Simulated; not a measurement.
# H₆NOPSi: single points with varied inputs, part 2 of 2

Gaussian basis; the settings change from run to run. The steps go on from the part before.

### 8 B97M-V/def2-TZVPD

This run has atoms shaken by 0.08 Å.

in.yaml reads:

```yaml
crystal:
  periodic: [false, false, false]
  atoms:
    - {symbol: O, position_ang: [-1.557082, 0.991145, -1.555271]}
    - {symbol: P, position_ang: [-1.383452, 0.509623, 0.077583]}
    - {symbol: N, position_ang: [-0.120828, -0.589698, 0.136800]}
    - {symbol: Si, position_ang: [1.361282, -0.411631, 0.789283]}
    - {symbol: H, position_ang: [-1.153641, 1.865167, -1.704061]}
    - {symbol: H, position_ang: [-2.505249, -0.225687, -0.061055]}
    - {symbol: H, position_ang: [-0.318009, -1.530171, -0.372351]}
    - {symbol: H, position_ang: [1.826672, -1.523603, 1.731982]}
    - {symbol: H, position_ang: [1.437862, 1.002109, 1.610671]}
    - {symbol: H, position_ang: [2.489801, -0.247538, -0.271557]}
basis:
  gaussian: {orbitals: def2-TZVPD}
hamiltonian: {xc: {name: B97M-V}}
output: {forces: true}
```

Started as:

```sh
$ dft run in.yaml --threads 2 --pin off --events-out ev --progress --plain --max-ram 4352MiB
```

Standard output:

```text
Functional definition: B97M-V
  name "B97M-V"
  cite "Mardirossian & Head-Gordon, J. Chem. Phys. 142, 074111 (2015) doi:10.1063/1.4907719"
  cite "Becke, J. Chem. Phys. 107, 8554 (1997) doi:10.1063/1.475007"
  cite "Vydrov & Van Voorhis, J. Chem. Phys. 133, 244103 (2010) doi:10.1063/1.3521275"
  # Of w^i u^j: cxij and so on, Table III.
  parameter cx00 = 1.000
  parameter cx01 = 1.308
  parameter cx02 = 1.901
  parameter cx10 = 0.416
  parameter cx11 = 3.070
  parameter css00 = 1.000
  parameter css02 = -1.855
  parameter css10 = -5.668
  parameter css32 = -20.497
  parameter css42 = -20.364
  parameter cos00 = 1.000
  parameter cos01 = 1.573
  parameter cos03 = -6.298
  parameter cos10 = 2.535
  parameter cos32 = -6.427
  parameter b = 6.0
  parameter c = 0.01
  gx(w, u) = cx00 + cx01*u + cx02*u^2 + (cx10 + cx11*u)*w
  gss(w, u) = css00 + css02*u^2 + css10*w + (css32*w^3 + css42*w^4)*u^2
  gos(w, u) = cos00 + cos01*u + cos03*u^3 + cos10*w + cos32*w^3*u^2
  exchange = spin_sum(e_x_unif_s*gx(b97_w, b97_u_x))
  correlation = spin_sum(e_c_pw_mod_same_spin*gss(b97_w, b97_u_same))
      + integral(e_c_pw_mod_opposite_spin*gos(b97_w_opposite, b97_u_opposite)) + vv10(b, c)
1219 factors; their error is unknown
mean field evaluation 1: about -20788.5179 eV, gradient 7.5e1 eV
mean field evaluation 2: about -20757.0484 eV, gradient 1.4e2 eV
mean field evaluation 4: about -20798.1232 eV, gradient 1.3e1 eV
mean field evaluation 8: about -20798.4614 eV, gradient 2.1e-1 eV
mean field evaluation 16: about -20798.4377 eV, gradient 3.1e-4 eV
mean field -20798.43768075 eV, -764.3284870800 hartree, gradient 1.8e-5 eV, S^2 0.000000; 0 other end points of the search recorded, 0 dependent functions left out
the calculation of the forces begins
reference -20798.43776090 eV, -764.3284900255 hartree; 25, 25 occupied and 192, 192 virtual orbitals, 1219 factors
Total energy: -20798.43776090 eV, -764.3284900255 hartree
Atom 0 at    -1.557082     0.991145    -1.555271 Å, force     0.528448     0.163991     0.839597 eV/Å
Atom 1 at    -1.383452     0.509623     0.077583 Å, force     0.853094     2.790378    -0.756980 eV/Å
Atom 2 at    -0.120828    -0.589698     0.136800 Å, force    -3.584929    -3.358830    -2.524297 eV/Å
Atom 3 at     1.361282    -0.411631     0.789283 Å, force     4.287987     2.008301     1.902452 eV/Å
Atom 4 at    -1.153641     1.865167    -1.704061 Å, force    -0.208612    -0.669946     0.236237 eV/Å
Atom 5 at    -2.505249    -0.225687    -0.061055 Å, force    -0.994768    -1.577616     0.004186 eV/Å
Atom 6 at    -0.318009    -1.530171    -0.372351 Å, force     0.640627     2.174829     1.106461 eV/Å
Atom 7 at     1.826672    -1.523603     1.731982 Å, force    -0.443727     0.398369    -0.498613 eV/Å
Atom 8 at     1.437862     1.002109     1.610671 Å, force    -0.309024    -1.652312    -0.892672 eV/Å
Atom 9 at     2.489801    -0.247538    -0.271557 Å, force    -0.769097    -0.277165     0.583629 eV/Å
Dipole moment:    -0.077995    -0.201105    -0.102612 e Å
```

Wall time 17 s (2 threads of Arm Neoverse V1, shared host).

Largest force 5.523 eV/Å, dipole 1.15 D.

### 9 revPBE/def2-mTZVPP

This run has unrestricted orbitals, D3(BJ) dispersion, high accuracy, the search for lower states set to off.

in.yaml reads:

```yaml
crystal:
  periodic: [false, false, false]
  atoms:
    - {symbol: O, position_ang: [-1.539426, 0.931129, -1.581699]}
    - {symbol: P, position_ang: [-1.375489, 0.562803, 0.023483]}
    - {symbol: N, position_ang: [-0.147238, -0.595982, 0.099879]}
    - {symbol: Si, position_ang: [1.429925, -0.304954, 0.757150]}
    - {symbol: H, position_ang: [-1.175065, 1.801751, -1.760002]}
    - {symbol: H, position_ang: [-2.464291, -0.348215, 0.008685]}
    - {symbol: H, position_ang: [-0.293444, -1.457601, -0.410034]}
    - {symbol: H, position_ang: [1.813822, -1.400362, 1.686059]}
    - {symbol: H, position_ang: [1.357621, 0.988091, 1.478426]}
    - {symbol: H, position_ang: [2.476586, -0.227760, -0.299146]}
basis:
  gaussian: {orbitals: def2-mTZVPP}
magnetization: {spin_polarized: true, initial_magnetization: 0}
hamiltonian: {xc: {name: revPBE}, dispersion: d3bj}
accuracy: high
scf: {lower_state_search: off}
output: {forces: true}
```

Same command.

Standard output:

```text
Functional definition: revPBE
  name "revPBE"
  cite "Zhang & Yang, Phys. Rev. Lett. 80, 890 (1998) doi:10.1103/PhysRevLett.80.890"
  cite "Perdew, Burke & Ernzerhof, Phys. Rev. Lett. 77, 3865 (1996) doi:10.1103/PhysRevLett.77.3865"
  parameter kappa = 1.245
  parameter beta = 0.06672455060314922
  exchange = pbe_x(kappa = kappa, mu = beta*pi^2/3)
  correlation = pbe_c(beta = beta)
these checks for a lower state are left out or cut short: stability, starts, cluster_reference, orbital_swaps, neighbouring_geometries, increment
2672 factors; integrals over basis functions are off by at most 4.0e-9 eV
mean field evaluation 1: about -20787.2003 eV, gradient 5.8e1 eV
mean field evaluation 2: about -20737.4538 eV, gradient 1.1e2 eV
mean field evaluation 4: about -20798.9891 eV, gradient 4.5e0 eV
mean field evaluation 8: about -20799.1073 eV, gradient 1.5e-1 eV
mean field evaluation 16: about -20799.1075 eV, gradient 9.9e-6 eV
mean field -20799.10745844 eV, -764.3531009562 hartree, gradient 2.2e-8 eV, S^2 0.000000; 0 other end points of the search recorded, 0 dependent functions left out
the calculation of the forces begins
reference -20799.10746356 eV, -764.3531011444 hartree; 25, 25 occupied and 107, 107 virtual orbitals, 2672 factors
Total energy: -20799.64298264 eV, -764.3727811076 hartree
Atom 0 at    -1.539426     0.931129    -1.581699 Å, force    -0.391808    -0.239569    -1.168869 eV/Å
Atom 1 at    -1.375489     0.562803     0.023483 Å, force    -0.332991     0.601855     1.244868 eV/Å
Atom 2 at    -0.147238    -0.595982     0.099879 Å, force     0.181802    -0.434284     0.029363 eV/Å
Atom 3 at     1.429925    -0.304954     0.757150 Å, force     0.406317     0.074369     0.153567 eV/Å
Atom 4 at    -1.175065     1.801751    -1.760002 Å, force     0.233586     0.545061    -0.112073 eV/Å
Atom 5 at    -2.464291    -0.348215     0.008685 Å, force    -0.224609    -0.210090    -0.029721 eV/Å
Atom 6 at    -0.293444    -1.457601    -0.410034 Å, force    -0.048491    -0.361494    -0.191755 eV/Å
Atom 7 at     1.813822    -1.400362     1.686059 Å, force     0.049432    -0.133203     0.117582 eV/Å
Atom 8 at     1.357621     0.988091     1.478426 Å, force    -0.007003     0.146559     0.083050 eV/Å
Atom 9 at     2.476586    -0.227760    -0.299146 Å, force     0.133766     0.010795    -0.126011 eV/Å
Dipole moment:     0.118436    -0.060781    -0.097787 e Å
Checks for a lower state left out: stability, starts, cluster_reference, orbital_swaps, neighbouring_geometries, increment
```

Wall time 9.5 s (2 threads of Arm Neoverse V1, shared host).

Largest force 1.422 eV/Å, dipole 0.79 D, ⟨S²⟩ 0.000.

### 10 wPBEh/def2-mTZVPP

in.yaml, as its differences from that of step 9:

```diff
@@ -15,6 +15,3 @@
   gaussian: {orbitals: def2-mTZVPP}
-magnetization: {spin_polarized: true, initial_magnetization: 0}
-hamiltonian: {xc: {name: revPBE}, dispersion: d3bj}
-accuracy: high
-scf: {lower_state_search: off}
+hamiltonian: {xc: {name: wPBEh}}
 output: {forces: true}
```

Launched as before.

Standard output:

```text
Functional definition: wPBEh
  name "wPBEh"
  cite "Heyd, Scuseria & Ernzerhof, J. Chem. Phys. 118, 8207 (2003) doi:10.1063/1.1564060"
  cite "Krukau, Vydrov, Izmaylov & Scuseria, J. Chem. Phys. 125, 224106 (2006) doi:10.1063/1.2404663"
  cite "Heyd & Scuseria, J. Chem. Phys. 120, 7274 (2004) doi:10.1063/1.1668634"
  cite "Ernzerhof & Perdew, J. Chem. Phys. 109, 3313 (1998) doi:10.1063/1.476928"
  cite "Perdew, Burke & Ernzerhof, Phys. Rev. Lett. 77, 3865 (1996) doi:10.1103/PhysRevLett.77.3865"
  parent pbe
  parameter a = 0.25
  parameter omega = 0.11/bohr
  exchange = wpbe_x - a*pbe_x_sr(omega) + a*exact_x_sr(omega)
  correlation = pbe_c
1161 factors; their error is unknown
113 factors; integrals over basis functions are off by at most 3.5e-7 eV
mean field evaluation 1: about -20785.4614 eV, gradient 7.1e1 eV
mean field evaluation 2: about -20766.9024 eV, gradient 1.1e2 eV
mean field evaluation 4: about -20794.0470 eV, gradient 2.5e0 eV
mean field evaluation 8: about -20794.1823 eV, gradient 1.5e-1 eV
mean field evaluation 16: about -20794.1824 eV, gradient 2.2e-5 eV
mean field -20794.18237083 eV, -764.1721073250 hartree, gradient 2.2e-5 eV, S^2 0.000000; 0 other end points of the search recorded, 0 dependent functions left out
the calculation of the forces begins
reference -20794.18241124 eV, -764.1721088101 hartree; 25, 25 occupied and 107, 107 virtual orbitals, 1161 factors
Total energy: -20794.18241124 eV, -764.1721088101 hartree
Atom 0 at    -1.539426     0.931129    -1.581699 Å, force    -0.056501     0.105733    -0.500531 eV/Å
Atom 1 at    -1.375489     0.562803     0.023483 Å, force    -0.214806     0.128897     0.524930 eV/Å
Atom 2 at    -0.147238    -0.595982     0.099879 Å, force     0.143882    -0.263595    -0.039676 eV/Å
Atom 3 at     1.429925    -0.304954     0.757150 Å, force     0.166354     0.019658     0.056938 eV/Å
Atom 4 at    -1.175065     1.801751    -1.760002 Å, force     0.006595     0.040255    -0.042714 eV/Å
Atom 5 at    -2.464291    -0.348215     0.008685 Å, force    -0.029550    -0.020113    -0.005392 eV/Å
Atom 6 at    -0.293444    -1.457601    -0.410034 Å, force    -0.006751    -0.008846     0.003194 eV/Å
Atom 7 at     1.813822    -1.400362     1.686059 Å, force    -0.004848     0.011385    -0.005665 eV/Å
Atom 8 at     1.357621     0.988091     1.478426 Å, force     0.003437    -0.013182    -0.004200 eV/Å
Atom 9 at     2.476586    -0.227760    -0.299146 Å, force    -0.007813    -0.000191     0.013115 eV/Å
Dipole moment:     0.127840    -0.056898    -0.076804 e Å
```

Wall time 3.3 s (2 threads of Arm Neoverse V1, shared host).

Largest force 0.582 eV/Å, dipole 0.77 D.

### 11 The runs in one table

```tsv
level	charge	multiplicity	geometry	functions	energy (eV)	time
PBEsol/def2-TZVPD	0	1	shaken	217	-20748.499	4.5 s
rPW86-PBE/aug-pcseg-2	0	1	relaxed	330	-20824.065	9.5 s
r2SCANh/6-31G	0	3	shaken	56	-20787.806	6.5 s
CAM-B3LYP/def2-TZVPP	0	1	relaxed	230	-20803.705	46 s
revPBE0/x2c-TZVPPall	0	1	relaxed	230	-20841.256	6.5 s
r2SCANh/6-31++G**	1	2	shaken	120	-20785.741	33 s
B97M-V/def2-TZVPD	0	1	shaken	217	-20798.438	17 s
revPBE/def2-mTZVPP	0	1	relaxed	132	-20799.643	9.5 s
wPBEh/def2-mTZVPP	0	1	relaxed	132	-20794.182	3.3 s
```

### 12 What came out

The summary covers parts 1 to 2.

| quantity | value |
| --- | --- |
| runs | 9 |
| quickest | wPBEh/def2-mTZVPP, 3.3 s |
| slowest | CAM-B3LYP/def2-TZVPP, 46 s |
| spread of total energies, same state and geometry | 47.1 eV |
| dipole, same state and geometry | 0.69 to 0.79 D |

**Reading.** Run time spans a factor of 14, from wPBEh/def2-mTZVPP to CAM-B3LYP/def2-TZVPP. The jobs differ in tasks and options as well as level. Some of these runs are scalar-relativistic and others not, which shifts the totals of all-electron atoms past neon by eV; core potentials, where a basis has them, take the core out of the total altogether. At the PBE0-D4/def2-TZVP geometry and in the same state, runs without warnings or point charges leave forces up to 1.42 eV/Å (revPBE/def2-mTZVPP), against 5.5 eV/Å where the atoms were moved. At that geometry and state the dipole changes by 15 % between the lowest and highest value.
